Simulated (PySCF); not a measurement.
# C₈H₁₂: a look at the electrons

Aim: take C₈H₁₂ and probe its ring current by NICS, compute its lowest excited states and analyse its density (charges, bond critical points, surface potential).

The runs use PySCF 2.14.0; levels as typed in each script, gas phase, geometry from GFN2-xTB.

## Step 1: The system as given

20 atoms, charge 0, spin multiplicity 1.

Bond lengths: C1–C2 1.500 Å, C1–H9 1.092 Å, C1–H10 1.089 Å, C1–H11 1.087 Å, C2–C3 1.496 Å, C2–C4 1.338 Å, C3–H12 1.092 Å, C3–H13 1.082 Å, C3–H14 1.090 Å, C4–C5 1.436 Å, C4–H15 1.085 Å, C5–C6 1.344 Å, C5–C8 1.515 Å, C6–C7 1.499 Å, C6–H16 1.075 Å, C7–C8 1.549 Å, C7–H17 1.088 Å, C7–H18 1.092 Å and more. Angles: C2–C1–H9 110.2°, C2–C1–H10 110.3°, C2–C1–H11 111.5°, H9–C1–H10 107.4°, H9–C1–H11 108.6°, H10–C1–H11 108.7°, C1–C2–C3 114.0°, C1–C2–C4 120.7°, C3–C2–C4 125.3°, C2–C3–H12 109.8°, C2–C3–H13 112.2°, C2–C3–H14 109.8°, H12–C3–H13 108.8°, H12–C3–H14 107.4°, H13–C3–H14 108.7°, C2–C4–C5 129.7°, C2–C4–H15 117.8°, C5–C4–H15 112.5° and more.

Coordinates:

```mol
C8H12
  3D, bonds by distance, orders not assigned

 20 20  0  0  0  0  0  0  0  0999 V2000
    2.9701   -0.7191    0.0000 C   0  0
    1.6252   -0.0561   -0.0003 C   0  0
    1.6844    1.4392   -0.0001 C   0  0
    0.5028   -0.7853   -0.0007 C   0  0
   -0.8678   -0.3577   -0.0003 C   0  0
   -2.0119   -1.0637    0.0005 C   0  0
   -2.9000    0.1444    0.0010 C   0  0
   -1.5917    0.9731    0.0001 C   0  0
    3.5396   -0.4167    0.8808 H   0  0
    3.5406   -0.4166   -0.8770 H   0  0
    2.8807   -1.8022   -0.0001 H   0  0
    2.2274    1.7879    0.8802 H   0  0
    0.6989    1.8871   -0.0012 H   0  0
    2.2283    1.7880   -0.8775 H   0  0
    0.6007   -1.8660   -0.0010 H   0  0
   -2.2431   -2.1137    0.0004 H   0  0
   -3.5219    0.2683    0.8851 H   0  0
   -3.5210    0.2684   -0.8887 H   0  0
   -1.4489    1.5830    0.8904 H   0  0
   -1.4480    1.5831   -0.8916 H   0  0
  1  2  8  0
  2  3  8  0
  2  4  8  0
  4  5  8  0
  5  6  8  0
  6  7  8  0
  7  8  8  0
  1  9  8  0
  1 10  8  0
  1 11  8  0
  3 12  8  0
  3 13  8  0
  3 14  8  0
  4 15  8  0
  6 16  8  0
  7 17  8  0
  7 18  8  0
  8 19  8  0
  8 20  8  0
  5  8  8  0
M  END
```

## Step 2: Ring currents (B3LYP/6-31g*)

The input, input.py:

```python
import numpy as np
from pyscf import gto, scf, dft
from pyscf.prop import nmr
from pyscf.data import nist

def solve(mol, dm0=None, hcore=None):
    mf = (dft.UKS if mol.spin else dft.RKS)(mol, xc='b3lyp')
    mf.grids.level = 3
    mf.conv_tol, mf.max_cycle = 1e-8, 80
    if hcore is not None:
        mf.get_hcore = lambda *args: hcore
    mf.kernel(dm0)
    if not mf.converged:
        mf = mf.newton().run(mf.mo_coeff, mf.mo_occ, max_cycle=30)
    assert mf.converged, 'SCF not converged'
    return mf

mol = gto.M(atom='''
C      2.97013    -0.71912     0.00000
C      1.62518    -0.05606    -0.00029
C      1.68438     1.43923    -0.00013
C      0.50277    -0.78528    -0.00072
C     -0.86778    -0.35772    -0.00031
C     -2.01192    -1.06374     0.00047
C     -2.89999     0.14443     0.00098
C     -1.59167     0.97315     0.00005
H      3.53965    -0.41668     0.88075
H      3.54059    -0.41656    -0.87697
H      2.88074    -1.80225    -0.00007
H      2.22740     1.78791     0.88018
H      0.69892     1.88709    -0.00122
H      2.22833     1.78803    -0.87748
H      0.60068    -1.86604    -0.00104
H     -2.24314    -2.11372     0.00038
H     -3.52190     0.26826     0.88513
H     -3.52096     0.26838    -0.88874
H     -1.44890     1.58302     0.89036
H     -1.44795     1.58314    -0.89158
''', basis='6-31g*', charge=0, spin=0, verbose=4)
mf = solve(mol)
vxc = nmr.rks.get_vxc_giao  # smaller grid blocks
nmr.rks.get_vxc_giao = lambda *a, **k: vxc(*a, **{**k, 'max_memory': 300})
calc = nmr.RKS(mf)
calc.cphf = True
nuclei = calc.kernel()
mo1 = calc.mo10
# ring centres and points 1 angstrom above and below them
points = np.array([
    [-1.8428, -0.0760, 0.0003],
    [-1.8422, -0.0759, 1.0003],
    [-1.8435, -0.0760, -0.9997],
]) / nist.BOHR
mol.atom_coord = lambda i, unit='Bohr': points[i]
idx = range(len(points))
sigma = (calc.dia(shielding_nuc=idx) + calc.para(mo10=mo1, shielding_nuc=idx)[0]) * nist.ALPHA**2 * 1e6
for p, t in zip(points, sigma):
    print('NICS at %8.4f %8.4f %8.4f  %8.2f ppm' % (*(p * nist.BOHR), -t.trace() / 3))
occ = mf.mo_coeff[:, mf.mo_occ > 0]
dm1 = np.array([mf.mo_coeff @ (2 * x) @ occ.T for x in mo1])
np.savez('result.npz', sigma=sigma, nuclei=nuclei, dm0=mf.make_rdm1(), dm1=dm1, e=mf.e_tot, eps=mf.mo_energy, occ=mf.mo_occ)
```

Command:

```
$ OMP_NUM_THREADS=1 python input.py
```

The program printed:

```text
[ENV] PYSCF_TMPDIR <dir>
[ENV] PYSCF_MAX_MEMORY 1650
[INPUT] verbose = 4
[INPUT] num. atoms = 20
[INPUT] num. electrons = 60
[INPUT] charge = 0
[INPUT] spin (= nelec alpha-beta = 2S) = 0
[INPUT] symmetry False subgroup None
[INPUT] Mole.unit = angstrom
[INPUT] Symbol           X                Y                Z      unit          X                Y                Z       unit  Magmom
[INPUT]  1 C      2.970130000000  -0.719120000000   0.000000000000 AA    5.612732254354  -1.358939850697   0.000000000000 Bohr   0.0
[INPUT]  2 C      1.625180000000  -0.056060000000  -0.000290000000 AA    3.071145103121  -0.105938046543  -0.000548020576 Bohr   0.0
[INPUT]  3 C      1.684380000000   1.439230000000  -0.000130000000 AA    3.183016889695   2.719750530258  -0.000245664396 Bohr   0.0
[INPUT]  4 C      0.502770000000  -0.785280000000  -0.000720000000 AA    0.950097603648  -1.483964131098  -0.001360602810 Bohr   0.0
[INPUT]  5 C     -0.867780000000  -0.357720000000  -0.000310000000 AA   -1.639866536375  -0.675992829279  -0.000585815099 Bohr   0.0
[INPUT]  6 C     -2.011920000000  -1.063740000000   0.000470000000 AA   -3.801977784535  -2.010177267745   0.000888171279 Bohr   0.0
[INPUT]  7 C     -2.899990000000   0.144430000000   0.000980000000 AA   -5.480186863977   0.272933144171   0.001851931602 Bohr   0.0
[INPUT]  8 C     -1.591670000000   0.973150000000   0.000050000000 AA   -3.007820380686   1.838986978120   0.000094486306 Bohr   0.0
[INPUT]  9 H      3.539650000000  -0.416680000000   0.880750000000 AA    6.688969076817  -0.787411081584   1.664376284211 Bohr   0.0
[INPUT] 10 H      3.540590000000  -0.416560000000  -0.876970000000 AA    6.690745419374  -0.787184314449  -1.657233119460 Bohr   0.0
[INPUT] 11 H      2.880740000000  -1.802250000000  -0.000070000000 AA    5.443809636080  -3.405758907997  -0.000132280829 Bohr   0.0
[INPUT] 12 H      2.227400000000   1.787910000000   0.880180000000 AA    4.209175969856   3.378660235371   1.663299140320 Bohr   0.0
[INPUT] 13 H      0.698920000000   1.887090000000  -0.001220000000 AA    1.320767382981   3.566083272405  -0.002305465872 Bohr   0.0
[INPUT] 14 H      2.228330000000   1.788030000000  -0.877480000000 AA    4.210933415152   3.378887002506  -1.658196879783 Bohr   0.0
[INPUT] 15 H      0.600680000000  -1.866040000000  -0.001040000000 AA    1.135120688504  -3.526304537483  -0.001965315170 Bohr   0.0
[INPUT] 16 H     -2.243140000000  -2.113720000000   0.000380000000 AA   -4.238920259057  -3.994351904016   0.000718095927 Bohr   0.0
[INPUT] 17 H     -3.521900000000   0.268260000000   0.885130000000 AA   -6.655426438106   0.506937930176   1.672653284636 Bohr   0.0
[INPUT] 18 H     -3.520960000000   0.268380000000  -0.888740000000 AA   -6.653650095549   0.507164697311  -1.679475195946 Bohr   0.0
[INPUT] 19 H     -1.448900000000   1.583020000000   0.890360000000 AA   -2.738024181882   2.991474249709   1.682536552268 Bohr   0.0
[INPUT] 20 H     -1.447950000000   1.583140000000  -0.891580000000 AA   -2.736228942064   2.991701016844  -1.684842018140 Bohr   0.0

nuclear repulsion = 350.273185700279
number of shells = 72
number of NR pGTOs = 264
number of NR cGTOs = 136
basis = 6-31g*
ecp = {}

******** <class 'pyscf.dft.rks.RKS'> ********
method = RKS
initial guess = minao
damping factor = 0
level_shift factor = 0
DIIS = <class 'pyscf.scf.diis.CDIIS'>
diis_start_cycle = 1
diis_space = 8
diis_damp = 0
SCF conv_tol = 1e-08
SCF conv_tol_grad = None
SCF max_cycles = 80
direct_scf = True
direct_scf_tol = 1e-13
XC library pyscf.dft.libxc version 7.0.0
    S. Lehtola, C. Steigemann, M. J.T. Oliveira, and M. A.L. Marques.,  SoftwareX 7, 1–5 (2018)
XC functionals = b3lyp
    P. J. Stephens, F. J. Devlin, C. F. Chabalowski, and M. J. Frisch.,  J. Phys. Chem. 98, 11623 (1994)
radial grids:
    Treutler-Ahlrichs [JCP 102, 346 (1995); DOI:10.1063/1.469408] (M4) radial grids

becke partition: Becke, JCP 88, 2547 (1988); DOI:10.1063/1.454033
pruning grids: <function nwchem_prune at 0x7ff917747e20>
grids dens level: 3
symmetrized grids: False
atomic radii adjust function: <function treutler_atomic_radii_adjust at 0x7ff91778c360>
small_rho_cutoff = 0
Set gradient conv threshold to 0.0001
Initial guess from minao.
tot grids = 230640
init E= -312.94894462606
  HOMO = -0.260924878580801  LUMO = -0.103893803078393  gap/eV = 4.27303
cycle= 1 E= -311.930624547057  delta_E= 1.02  |g|= 0.521  |ddm|= 4.16
  HOMO = -0.132862879367331  LUMO = 0.055079598411738  gap/eV = 5.11418
cycle= 2 E= -311.917735972351  delta_E= 0.0129  |g|= 0.572  |ddm|= 1.44
  HOMO = -0.20265867351802  LUMO = -0.0099601484236489  gap/eV = 5.24359
cycle= 3 E= -312.008058398944  delta_E= -0.0903  |g|= 0.0557  |ddm|= 0.891
  HOMO = -0.202462582507131  LUMO = -0.00977732142132171  gap/eV = 5.24323
cycle= 4 E= -312.008410005853  delta_E= -0.000352  |g|= 0.0418  |ddm|= 0.111
  HOMO = -0.20245258305577  LUMO = -0.00910718080088868  gap/eV = 5.26120
cycle= 5 E= -312.008860955047  delta_E= -0.000451  |g|= 0.00955  |ddm|= 0.052
  HOMO = -0.202391899436666  LUMO = -0.00906097073997447  gap/eV = 5.26080
cycle= 6 E= -312.008881352263  delta_E= -2.04e-05  |g|= 0.0033  |ddm|= 0.0116
  HOMO = -0.202429197138299  LUMO = -0.00908056500840315  gap/eV = 5.26128
cycle= 7 E= -312.008883885003  delta_E= -2.53e-06  |g|= 0.000874  |ddm|= 0.00365
  HOMO = -0.202432088894196  LUMO = -0.00908906718375402  gap/eV = 5.26113
cycle= 8 E= -312.008884091026  delta_E= -2.06e-07  |g|= 0.000106  |ddm|= 0.00108
  HOMO = -0.202429892577298  LUMO = -0.00908293355552603  gap/eV = 5.26124
cycle= 9 E= -312.00888409394  delta_E= -2.91e-09  |g|= 3.79e-05  |ddm|= 0.000144
  HOMO = -0.202435680642519  LUMO = -0.00908775411408724  gap/eV = 5.26127
Extra cycle  E= -312.008884093753  delta_E= 1.88e-10  |g|= 4.69e-05  |ddm|= 8.84e-05
converged SCF energy = -312.008884093753

******** <class 'pyscf.prop.nmr.rks.NMR'> for <class 'pyscf.dft.rks.RKS'> ********
gauge = GIAO
shielding for atoms range(0, 20)
Solving MO10 eq with CPHF.
CPHF conv_tol = 1e-09
CPHF max_cycle_cphf = 20

total shielding of atom 0 C
B_x [ 1.79274284e+02 -1.96246093e+01  8.93177493e-02]
B_y [-1.31544484e+01  1.68865479e+02  4.65665033e-02]
B_z [8.58409889e-02 4.35754078e-02 1.45143460e+02]
dia-magnetic contribution
B_x [ 2.56364700e+02 -2.77951798e+00 -6.51578328e-03]
B_y [-5.40380924e+00  2.48064154e+02 -8.93919707e-03]
B_z [ 6.00113630e-03 -1.05369421e-02  2.46499714e+02]
para-magnetic contribution
B_x [-77.09041585 -16.84509132   0.09583353]
B_y [-7.75063912e+00 -7.91986750e+01  5.55057003e-02]
B_z [ 7.98398526e-02  5.41123499e-02 -1.01356255e+02]
occ part of para-magnetism
B_x [ 9.06869322e+01 -5.31818665e+00  2.71002628e-02]
B_y [-5.85810773e+00  9.60732156e+01  3.13569013e-02]
B_z [4.42051638e-03 4.49192994e-02 5.16903374e+01]
vir part of para-magnetism
B_x [-1.67777348e+02 -1.15269047e+01  6.87332698e-02]
B_y [-1.89253140e+00 -1.75271891e+02  2.41487991e-02]
B_z [ 7.54193362e-02  9.19305050e-03 -1.53046592e+02]

total shielding of atom 1 C
B_x [ 1.91644094e+01  4.20328229e+01 -6.77303915e-03]
B_y [ 2.93817613e+01  2.71001956e+00 -2.36356709e-03]
B_z [-2.09691136e-02 -2.46401316e-02  1.64103338e+02]
dia-magnetic contribution
B_x [ 2.58384823e+02 -3.66441314e+00  8.52031812e-03]
B_y [-9.01153472e-01  2.66009562e+02  6.50450786e-03]
B_z [-6.25458750e-03  4.46826208e-03  2.15632441e+02]
para-magnetic contribution
B_x [-2.39220414e+02  4.56972360e+01 -1.52933573e-02]
B_y [ 3.02829148e+01 -2.63299543e+02 -8.86807496e-03]
B_z [-1.47145261e-02 -2.91083937e-02 -5.15291030e+01]
occ part of para-magnetism
B_x [ 5.34704920e+01  2.42683028e+01 -1.06970682e-02]
B_y [-3.34419457e+00  4.07257216e+01 -6.06867899e-03]
B_z [ 2.06635091e-02 -1.78696616e-02  1.63383777e+02]
vir part of para-magnetism
B_x [-2.92690906e+02  2.14289332e+01 -4.59628907e-03]
B_y [ 3.36271094e+01 -3.04025264e+02 -2.79939596e-03]
B_z [-3.53780351e-02 -1.12387321e-02 -2.14912880e+02]

total shielding of atom 2 C
B_x [ 1.59838696e+02 -7.22055958e-01  4.18043806e-02]
B_y [-7.27975760e+00  1.88416254e+02  4.51125979e-02]
B_z [7.29155741e-02 5.49075250e-02 1.71734206e+02]
dia-magnetic contribution
B_x [ 2.50607742e+02  1.89469927e+00 -1.29277207e-02]
B_y [3.22626960e+00 2.59758120e+02 5.49916481e-03]
B_z [-1.02686448e-02 -1.72165506e-02  2.52010668e+02]
para-magnetic contribution
B_x [-9.07690460e+01 -2.61675523e+00  5.47321012e-02]
...
total shielding of atom 12 H
B_x [3.57824926e+01 1.10104874e-01 8.17332039e-03]
B_y [-2.57737334e+00  3.04579919e+01 -4.75638642e-03]
B_z [ 9.30743834e-03 -6.76345686e-03  2.41845723e+01]
dia-magnetic contribution
B_x [ 3.82407175e+01 -2.76765269e+00  1.53393766e-02]
B_y [-3.88830107e+00  3.58114054e+01 -1.35277451e-02]
B_z [9.12261740e-03 2.52080915e-03 3.06171011e+01]
para-magnetic contribution
B_x [-2.45822496  2.87775756 -0.00716606]
B_y [ 1.31092773 -5.35341348  0.00877136]
B_z [ 1.84820941e-04 -9.28426602e-03 -6.43252878e+00]
occ part of para-magnetism
B_x [ 1.41188639 -7.2036507   0.00811945]
B_y [ 1.65418286e+00  1.71802923e+01 -8.99781000e-03]
B_z [-9.29257381e-03 -1.63005260e-02  2.29892983e+01]
vir part of para-magnetism
B_x [-3.87011135 10.08140826 -0.01528551]
B_y [-3.43255137e-01 -2.25337058e+01  1.77691687e-02]
B_z [ 9.47739476e-03  7.01625997e-03 -2.94218271e+01]

total shielding of atom 13 H
B_x [30.27464048  0.48561702 -2.44178878]
B_y [ 1.53749866 31.21832485 -3.11093695]
B_z [-3.04048886 -3.1746894  31.69093959]
dia-magnetic contribution
B_x [28.52680203  4.23442405 -5.61062024]
B_y [ 6.0444287  31.73827515 -4.92664094]
B_z [-7.20725816 -3.87556238 34.45027082]
para-magnetic contribution
B_x [ 1.74783845 -3.74880703  3.16883146]
B_y [-4.50693003 -0.5199503   1.81570399]
B_z [ 4.1667693   0.70087298 -2.75933124]
occ part of para-magnetism
B_x [-0.4954809   6.4534344  -2.40191655]
B_y [ 7.25228021 -0.46595758 -1.57064921]
B_z [-16.11024689  -9.24828978  -0.57694625]
vir part of para-magnetism
B_x [  2.24331935 -10.20224142   5.57074801]
B_y [-11.75921025  -0.05399272   3.3863532 ]
B_z [20.27701619  9.94916276 -2.18238498]

total shielding of atom 14 H
B_x [3.07861899e+01 1.34383692e+00 1.31357754e-03]
B_y [1.16002639e+00 2.53174700e+01 4.29394862e-04]
B_z [8.03713268e-04 2.63514320e-03 2.41656796e+01]
dia-magnetic contribution
B_x [ 3.10248284e+01 -1.52161624e+00 -7.05658735e-04]
B_y [-1.65270195e+00  4.54312919e+01  2.03538003e-02]
B_z [3.23632796e-03 3.47388182e-03 2.09461278e+01]
para-magnetic contribution
B_x [-2.38638471e-01  2.86545316e+00  2.01923628e-03]
B_y [ 2.81272834e+00 -2.01138219e+01 -1.99244055e-02]
B_z [-2.43261469e-03 -8.38738618e-04  3.21955186e+00]
occ part of para-magnetism
B_x [2.07387317e+00 1.13569272e+00 3.35026069e-04]
B_y [-1.12264551  7.38607692  0.01338073]
B_z [-3.62725722e-03  7.20775479e-03  1.01314691e+01]
vir part of para-magnetism
B_x [-2.31251164e+00  1.72976044e+00  1.68421021e-03]
B_y [  3.93537386 -27.49989885  -0.03330514]
B_z [ 1.19464252e-03 -8.04649341e-03 -6.91191722e+00]

total shielding of atom 15 H
B_x [2.72978881e+01 2.85867363e+00 3.38049364e-03]
B_y [-6.30081961e-01  2.69534028e+01  5.76585818e-04]
B_z [-2.15818085e-03 -2.22037565e-03  2.57291786e+01]
dia-magnetic contribution
B_x [ 2.72795553e+01  2.75545578e+00 -8.09459556e-04]
B_y [6.75950510e+00 4.35480686e+01 9.54092285e-03]
B_z [-1.32088546e-03 -4.80271850e-03  2.57188533e+01]
para-magnetic contribution
B_x [0.01833275 0.10321785 0.00418995]
B_y [-7.38958707e+00 -1.65946658e+01 -8.96433703e-03]
B_z [-0.0008373   0.00258234  0.01032532]
occ part of para-magnetism
B_x [ 2.01452222  2.4754556  -0.00375973]
B_y [ 5.98787814e+00  5.28126139e+00 -1.34016648e-04]
B_z [ 4.93737365e-03  9.04819722e-03 -1.10568874e+01]
vir part of para-magnetism
B_x [-1.99618947 -2.37223775  0.00794968]
B_y [-1.33774652e+01 -2.18759272e+01 -8.83032038e-03]
B_z [-5.77466904e-03 -6.46585437e-03  1.10672127e+01]

total shielding of atom 16 H
B_x [ 3.22673821e+01  2.03289170e-02 -3.29332484e+00]
B_y [-0.25404965 27.54548633  1.04948966]
B_z [-3.58206561  0.75688625 30.55694651]
dia-magnetic contribution
B_x [33.42747201 -2.30572685 -7.94835139]
B_y [-1.51983033 22.70169319  2.00514792]
B_z [-10.32086142   0.55255936  34.78863908]
para-magnetic contribution
B_x [-1.16008992  2.32605577  4.65502654]
B_y [ 1.26578068  4.84379314 -0.95565825]
B_z [ 6.73879581  0.20432689 -4.23169257]
occ part of para-magnetism
B_x [ 3.22084218 -2.99619358 -3.20443808]
B_y [ -0.80978351 -10.95455897   0.79624849]
B_z [-24.44125807   1.41212305 -15.41948905]
vir part of para-magnetism
B_x [-4.3809321   5.32224934  7.85946463]
B_y [ 2.07556419 15.79835211 -1.75190674]
B_z [31.18005388 -1.20779616 11.18779648]

total shielding of atom 17 H
B_x [3.21827741e+01 1.85187194e-02 3.30217864e+00]
B_y [-0.24372445 27.45563045 -1.03974402]
B_z [ 3.58626136 -0.75844329 30.49694846]
dia-magnetic contribution
B_x [33.29429046 -2.29667262  7.91531584]
B_y [-1.50404904 22.59983863 -2.00625911]
B_z [10.34511163 -0.57046594 34.69974477]
para-magnetic contribution
B_x [-1.11151634  2.31519134 -4.6131372 ]
B_y [1.2603246  4.85579181 0.96651509]
B_z [-6.75885028 -0.18797734 -4.20279631]
occ part of para-magnetism
B_x [ 3.19070953 -2.98082869  3.17401388]
B_y [ -0.78271392 -10.85825222  -0.80002191]
B_z [ 24.42118211  -1.40571646 -15.32382084]
vir part of para-magnetism
B_x [-4.30222588  5.29602003 -7.78715107]
B_y [ 2.04303852 15.71404404  1.766537  ]
B_z [-31.18003239   1.21773911  11.12102453]

total shielding of atom 18 H
B_x [30.03242392  0.72306895 -0.41430322]
B_y [ 1.34455121 30.02499039  3.32652023]
B_z [-0.34476314  3.48840526 29.27430714]
dia-magnetic contribution
B_x [26.68230485  0.81715752  0.81066332]
B_y [-0.18270765 34.36611542  7.68199148]
B_z [-1.03778122  8.11420386 37.54290498]
para-magnetic contribution
B_x [ 3.35011907 -0.09408857 -1.22496654]
B_y [ 1.52725886 -4.34112502 -4.35547125]
B_z [ 0.69301808 -4.6257986  -8.26859784]
occ part of para-magnetism
B_x [-2.97541421  0.34895967  0.25888759]
B_y [-7.34093204  9.55961918  3.02566319]
B_z [-14.43115434  10.23606121  14.06987177]
vir part of para-magnetism
B_x [ 6.32553327 -0.44304824 -1.48385413]
B_y [  8.8681909  -13.9007442   -7.38113445]
B_z [ 15.12417242 -14.86185981 -22.33846961]

total shielding of atom 19 H
B_x [30.00611104  0.71571717  0.42111217]
B_y [ 1.34222168 30.00409321 -3.33705466]
B_z [ 0.34085643 -3.49073054 29.24942577]
dia-magnetic contribution
B_x [26.65904995  0.80821334 -0.80794883]
B_y [-0.19312461 34.31885216 -7.67997009]
B_z [ 1.01861655 -8.05711788 37.51146172]
para-magnetic contribution
B_x [ 3.34706109 -0.09249617  1.229061  ]
B_y [ 1.53534629 -4.31475896  4.34291543]
B_z [-0.67776012  4.56638734 -8.26203595]
occ part of para-magnetism
B_x [-2.96594938  0.35400593 -0.25598751]
B_y [-7.32170381  9.55794746 -3.01900782]
B_z [ 14.42446593 -10.23039402  14.09636853]
vir part of para-magnetism
B_x [ 6.31301048 -0.44650211  1.48504851]
B_y [  8.85705011 -13.87270642   7.36192325]
B_z [-15.10222605  14.79678136 -22.35840448]
NICS at  -1.8428  -0.0760   0.0003      0.67 ppm
NICS at  -1.8422  -0.0759   1.0003     -1.98 ppm
NICS at  -1.8435  -0.0760  -0.9997     -1.96 ppm
```

Run time: 67 s. Hardware: 1 thread of Intel Xeon, shared host; peak memory 0.99 GiB.

## Step 3: Post-processing

NICS at and above the rings.

It is neither clearly shielded nor deshielded above its centre; in such a ring the values come largely from σ bonds and don't measure π aromaticity: NICS(0) = +0.7, NICS(1) = −2.0, NICS(1)zz = +0.9 ppm.

(Part 1 of 3 ends here.)
